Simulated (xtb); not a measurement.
# A workflow on HCN (hydrogen cyanide)

Wanted: an optimisation with harmonic vibrations (singlet HCN, GFN2-xTB), then an optimisation with harmonic vibrations (singlet CdH2S2, GFN2-xTB), then an optimisation with harmonic vibrations (singlet CH3CdNS2, GFN2-xTB) of CHN and its partners. 

Program for the calculation: xtb 6.7.1 later snapshot.

**What was measured.**

NIST CCCBDB quotes, for the gas: dipole moment 2.98 D; mean polarisability 17.5 bohr³.

The runs below are set against these values where they give the same quantity.

### Step 1. The system as given

HCN has 3 atoms, charge 0, and is taken as a singlet. SMILES: `C#N`. The shape is that of a PBE0-D4/def2-TZVP optimisation. The run starts from this shape.

Bond lengths: C1–N2 1.146 Å, C1–H3 1.069 Å. Angles: N2–C1–H3 180.0°.

### Step 2. An optimisation with harmonic vibrations at GFN2-xTB (run 1)

The input, struc.xyz:

```xyz
3
CHN
C     -0.005600    -0.024400    -0.005600
N      0.252000     1.061000     0.255200
H     -0.246400    -1.036600    -0.249500
```

The run is started by

```sh
$ xtb struc.xyz -u 0 --gfn 2 --ohess tight --parallel 1 > run.log
```

Log:

```text
* xtb version 6.7.1
[...]
          :  # basis functions                   9          :
[...]
          :  # electrons                        10          :
[...]
          :  Hamiltonian                  GFN2-xTB          :
[...]
          :  net charge                          0          :
          :  unpaired electrons                  0          :
[...]
   *** convergence criteria satisfied after 10 iterations ***
[...]
   *** GEOMETRY OPTIMIZATION CONVERGED AFTER 4 ITERATIONS ***
[...]
   *** convergence criteria satisfied after 3 iterations ***
[...]
         ::                     SUMMARY                     ::
         :::::::::::::::::::::::::::::::::::::::::::::::::::::
         :: total energy              -5.504066183656 Eh    ::
         :: gradient norm              0.000307166338 Eh/a0 ::
         :: HOMO-LUMO gap              5.949289567440 eV    ::
         ::.................................................::
         :: SCC energy                -5.632470877770 Eh    ::
         :: -> isotropic ES            0.004724448006 Eh    ::
         :: -> anisotropic ES          0.000296462053 Eh    ::
         :: -> anisotropic XC          0.021115136008 Eh    ::
         :: -> dispersion             -0.000496451794 Eh    ::
         :: repulsion energy           0.128404694113 Eh    ::
         :: add. restraining           0.000000000000 Eh    ::
         :: total charge               0.000000000000 e     ::
         :::::::::::::::::::::::::::::::::::::::::::::::::::::
[...]
         5        2.0000           -0.4498828             -12.2419 (HOMO)
         6                         -0.2312504              -6.2926 (LUMO)
[...]
     #   Z          covCN         q      C6AA      α(0)
     1   6          1.838     0.075    29.261     8.739
     2   7          0.910    -0.158    24.421     7.147
     3   1          0.927     0.083     1.951     2.184
[...]
molecular dipole:
                 x           y           z       tot (Debye)
 q only:       -0.114      -0.478      -0.115
   full:       -0.232      -0.977      -0.235       2.622
molecular quadrupole (traceless):
[...]
          | TOTAL ENERGY               -5.504066183656 Eh   |
          | TOTAL ENTHALPY             -5.484336098717 Eh   |
          | TOTAL FREE ENERGY          -5.507154844560 Eh   |
          | GRADIENT NORM               0.000307167469 Eh/α |
[...]
```

Standard error:

```text
normal termination of xtb
```

It also wrote vibspectrum:

```text
$vibrational spectrum
#  mode     symmetry     wave number   IR intensity    selection rules
#                         cm**(-1)      (km*mol⁻¹)        IR
     1                       0.00         0.00000          -
     2                       0.00         0.00000          -
     3                       0.00         0.00000          -
     4                       0.00         0.00000          -
     5                       0.00         0.00000          -
     6        a            775.95        10.25804         YES
     7        a            775.97        10.25758         YES
     8        a           2294.50        25.39568         YES
     9        a           3288.27         9.21240         YES
$end
```

It took 0.026 s on 1 thread of Arm Neoverse V2, shared host.

### Step 3. CdH2S2: an optimisation with harmonic vibrations at GFN2-xTB (run 2)

The input, .CHRG:

```
0
```

The input, .UHF:

```
0
```

The input, struc.xyz:

```xyz
5

S     -0.89390    -1.79230    -1.28220
Cd    -0.13970    -0.20780     0.25850
S      0.59680     1.35390     1.83070
H     -1.33970    -0.85990    -2.14170
H      1.82640     1.43230     1.29330
```

The run is started by

```sh
$ xtb struc.xyz --gfn 2 --ohess tight | tee run.log
```

Log:

```text
* xtb version 6.7.1
[...]
          :  # basis functions                  26          :
[...]
          :  # electrons                        16          :
[...]
          :  Hamiltonian                  GFN2-xTB          :
[...]
          :  net charge                          0          :
          :  unpaired electrons                  0          :
[...]
   *** convergence criteria satisfied after 12 iterations ***
[...]
   *** GEOMETRY OPTIMIZATION CONVERGED AFTER 26 ITERATIONS ***
[...]
   *** convergence criteria satisfied after 3 iterations ***
[...]
         ::                     SUMMARY                     ::
         :::::::::::::::::::::::::::::::::::::::::::::::::::::
         :: total energy              -8.114033129182 Eh    ::
         :: gradient norm              0.000198720526 Eh/a0 ::
         :: HOMO-LUMO gap              2.571248078321 eV    ::
         ::.................................................::
         :: SCC energy                -8.139598630515 Eh    ::
         :: -> isotropic ES            0.052972456942 Eh    ::
         :: -> anisotropic ES          0.000911436929 Eh    ::
         :: -> anisotropic XC          0.004244463990 Eh    ::
         :: -> dispersion             -0.002928733688 Eh    ::
         :: repulsion energy           0.025565501333 Eh    ::
         :: add. restraining           0.000000000000 Eh    ::
         :: total charge              -0.000000000000 e     ::
         :::::::::::::::::::::::::::::::::::::::::::::::::::::
[...]
         8        2.0000           -0.3812861             -10.3753 (HOMO)
         9                         -0.2867945              -7.8041 (LUMO)
[...]
     #   Z          covCN         q      C6AA      α(0)
     1  16          1.764    -0.372   157.367    21.115
     2  48          1.681     0.373   193.013    26.667
     3  16          1.764    -0.372   157.370    21.115
     4   1          0.923     0.185     1.177     1.697
     5   1          0.923     0.185     1.177     1.696
[...]
molecular dipole:
                 x           y           z       tot (Debye)
 q only:        0.623       0.808      -1.114
   full:        0.853       1.107      -1.526       5.258
molecular quadrupole (traceless):
[...]
          | TOTAL ENERGY               -8.114033129182 Eh   |
          | TOTAL ENTHALPY             -8.091225198639 Eh   |
          | TOTAL FREE ENERGY          -8.129918123567 Eh   |
          | GRADIENT NORM               0.000198690818 Eh/α |
[...]
```

Standard error:

```text
normal termination of xtb
```

It took 0.11 s on 1 thread of Arm Neoverse V2, shared host.

### Step 4. CH3CdNS2: an optimisation with harmonic vibrations at GFN2-xTB (run 3)

The input, xcontrol:

```
$chrg 0
$spin 0
$end
```

The input, start.xyz:

```xyz
8

C     -0.00560    -0.02440    -0.00563
N      0.25200     1.06100     0.25517
H     -0.24640    -1.03660    -0.24953
S     -1.80202     0.61243    -5.57729
Cd    -2.14220    -0.69745    -3.67421
S     -2.49002    -1.97186    -1.74858
H     -0.69515    -0.05950    -5.93812
H     -3.25677    -2.87210    -2.38776
```

The run is started by

```sh
$ xtb -I xcontrol --ohess tight --gfn 2 -- start.xyz | tee out.txt
```

Log:

```text
* xtb version 6.7.1
[...]
          :  # basis functions                  35          :
[...]
          :  # electrons                        26          :
[...]
          :  Hamiltonian                  GFN2-xTB          :
[...]
          :  net charge                          0          :
          :  unpaired electrons                  0          :
[...]
   *** convergence criteria satisfied after 12 iterations ***
[...]
   *** GEOMETRY OPTIMIZATION CONVERGED AFTER 87 ITERATIONS ***
[...]
   *** convergence criteria satisfied after 3 iterations ***
[...]
         ::                     SUMMARY                     ::
         :::::::::::::::::::::::::::::::::::::::::::::::::::::
         :: total energy             -13.649423512798 Eh    ::
         :: gradient norm              0.000489530390 Eh/a0 ::
         :: HOMO-LUMO gap              2.159291572478 eV    ::
         ::.................................................::
         :: SCC energy               -13.801032763697 Eh    ::
         :: -> isotropic ES            0.063994494950 Eh    ::
         :: -> anisotropic ES         -0.003487304505 Eh    ::
         :: -> anisotropic XC          0.024372444203 Eh    ::
         :: -> dispersion             -0.006106809324 Eh    ::
         :: repulsion energy           0.151609250899 Eh    ::
         :: add. restraining           0.000000000000 Eh    ::
         :: total charge               0.000000000000 e     ::
         :::::::::::::::::::::::::::::::::::::::::::::::::::::
[...]
        13        2.0000           -0.3683790             -10.0241 (HOMO)
        14                         -0.2890264              -7.8648 (LUMO)
[...]
     #   Z          covCN         q      C6AA      α(0)
     1   6          1.839     0.103    28.602     8.640
     2   7          1.346    -0.075    21.658     6.639
     3   1          0.927     0.142     1.444     1.879
     4  16          1.761    -0.421   159.698    21.271
     5  48          2.112     0.337   194.086    26.741
     6  16          1.760    -0.437   160.464    21.322
     7   1          0.923     0.176     1.230     1.735
     8   1          0.923     0.175     1.236     1.739
[...]
molecular dipole:
                 x           y           z       tot (Debye)
 q only:        1.258      -0.087       0.522
   full:        1.285      -0.327       0.450       3.560
molecular quadrupole (traceless):
[...]
          | TOTAL ENERGY              -13.649423512796 Eh   |
          | TOTAL ENTHALPY            -13.605598728152 Eh   |
          | TOTAL FREE ENERGY         -13.655873621888 Eh   |
          | GRADIENT NORM               0.000489545950 Eh/α |
[...]
```

Standard error:

```text
normal termination of xtb
```

It also wrote vibspectrum:

```text
$vibrational spectrum
#  mode     symmetry     wave number   IR intensity    selection rules
#                         cm**(-1)      (km*mol⁻¹)        IR
     1                      -0.00         0.00000          -
     2                      -0.00         0.00000          -
     3                      -0.00         0.00000          -
     4                       0.00         0.00000          -
     5                       0.00         0.00000          -
     6                       0.00         0.00000          -
     7        a             13.94        10.72034         YES
     8        a             36.15         5.53500         YES
     9        a             44.76        20.38731         YES
    10        a             71.30        54.12711         YES
    11        a             89.90        17.03283         YES
    12        a            104.42         8.11339         YES
    13        a            116.64        25.52774         YES
    14        a            182.24        36.40766         YES
    15        a            229.08         0.93067         YES
    16        a            268.84        62.72187         YES
    17        a            522.87        26.07385         YES
    18        a            538.26        45.23653         YES
    19        a            742.94        30.61514         YES
    20        a            756.45        14.96653         YES
    21        a           2272.04        26.84383         YES
    22        a           2451.28       139.54798         YES
    23        a           2454.38        62.16936         YES
    24        a           3278.37        11.60851         YES
$end
```

Run time: 0.47 s. Hardware: 1 thread of Arm Neoverse V2, shared host.

### Step 5. What came out

```
                                       quantity          value
       run 1, GFN2-xTB: total energy at the end    -5.50407 Eh
                 run 1, GFN2-xTB: dipole moment         2.62 D
                   run 1, GFN2-xTB: HOMO energy      -12.24 eV
                   run 1, GFN2-xTB: LUMO energy       -6.29 eV
                 run 1, GFN2-xTB: HOMO–LUMO gap        5.95 eV
             run 1, GFN2-xTB: dispersion energy   -1.30 kJ/mol
run 1, GFN2-xTB: mean polarisability (D4 model)     18.1 bohr³
    run 1, GFN2-xTB: lowest harmonic wavenumber       776 cm⁻¹
   run 1, GFN2-xTB: highest harmonic wavenumber      3288 cm⁻¹
             run 1, GFN2-xTB: zero-point energy    42.7 kJ/mol
                CdH2S2: total energy at the end    -8.11403 Eh
                          CdH2S2: dipole moment         5.26 D
                            CdH2S2: HOMO energy      -10.38 eV
                            CdH2S2: LUMO energy       -7.80 eV
                          CdH2S2: HOMO–LUMO gap        2.57 eV
                      CdH2S2: dispersion energy   -7.69 kJ/mol
         CdH2S2: mean polarisability (D4 model)     72.3 bohr³
             CdH2S2: lowest harmonic wavenumber        51 cm⁻¹
            CdH2S2: highest harmonic wavenumber      2455 cm⁻¹
                      CdH2S2: zero-point energy    40.7 kJ/mol
              CH3CdNS2: total energy at the end   -13.64942 Eh
                        CH3CdNS2: dipole moment         3.56 D
                          CH3CdNS2: HOMO energy      -10.02 eV
                          CH3CdNS2: LUMO energy       -7.86 eV
                        CH3CdNS2: HOMO–LUMO gap        2.16 eV
                    CH3CdNS2: dispersion energy  -16.03 kJ/mol
```

What this shows: All 4 modes (run 1, GFN2-xTB) are real, so the shape is a minimum at this level. Mulliken charges (run 1, GFN2-xTB) run from -0.16 on N2 to +0.08 on H3. The measured dipole moment is 2.98 D (NIST CCCBDB); the computed value is 0.36 D (12 %) too low. The measured mean polarisability is 17.5 bohr³ (NIST CCCBDB); the computed value is 0.6 bohr³ (3 %) too high. All 9 modes (CdH2S2) are real, so the shape is a minimum at this level. Mulliken charges (CdH2S2) run from -0.37 on S3 to +0.37 on Cd2.
